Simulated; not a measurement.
The system is CuSe.

```xyz
12
Lattice="4.0208 0.0000 0.0000 -2.0104 3.4822 0.0000 0.0000 0.0000 17.4846" Properties=species:S:1:pos:R:3 pbc="T T T"
Se    0.0000    0.0000   16.2702
Se    0.0000    0.0000    7.5279
Se    0.0000    0.0000    1.2144
Se    0.0000    0.0000    9.9567
Se    0.0000    2.3214    4.3711
Se    2.0104    1.1607   13.1134
Cu    2.0104    1.1607   15.6009
Cu    0.0000    2.3214    6.8586
Cu    0.0000    2.3214    1.8837
Cu    2.0104    1.1607   10.6260
Cu    0.0000    2.3214   13.1134
Cu    2.0104    1.1607    4.3711
```

The cell comes from a database or a generator and needn't be the stable form of this composition.

Base run:

```yaml
Program: an electronic-structure code
Functional: PBEsol
Potentials_or_basis: all-electron LAPW, scalar-relativistic
Cutoff: 331 eV (chosen from the basis error)
Basis_error_allowed: 0.002 eV/atom
k_mesh: 8 × 8 × 2
Occupations: fermi-dirac, width 0.05 eV
Spin: no spin polarisation
```

Its results: pressure -3.5 GPa; largest force 0.033 eV/Å.

Task: The run is repeated on the same cell with these changes: functional from PBEsol to LDA. What comes out?

Result: Pressure -6.0 GPa; largest force 0.049 eV/Å.

LDA binds more tightly than PBEsol, so the same cell stands under less pressure.

Caveats: the run has no spin polarisation.

Wall time of the runs with 12 atoms in the input: LDA band structure, 54 s; PBEsol band structure, 55 s. They ran on 8 threads of Intel Xeon 6975P-C (Granite Rapids). Launch command: `dft run input.yaml --threads 8 --pin off --max-ram 24576MiB --backend cpu --events-out ev --progress --plain --runs-dir out`. Each time covers all that its run computed. The hosts were shared with other jobs. The program was a development build.
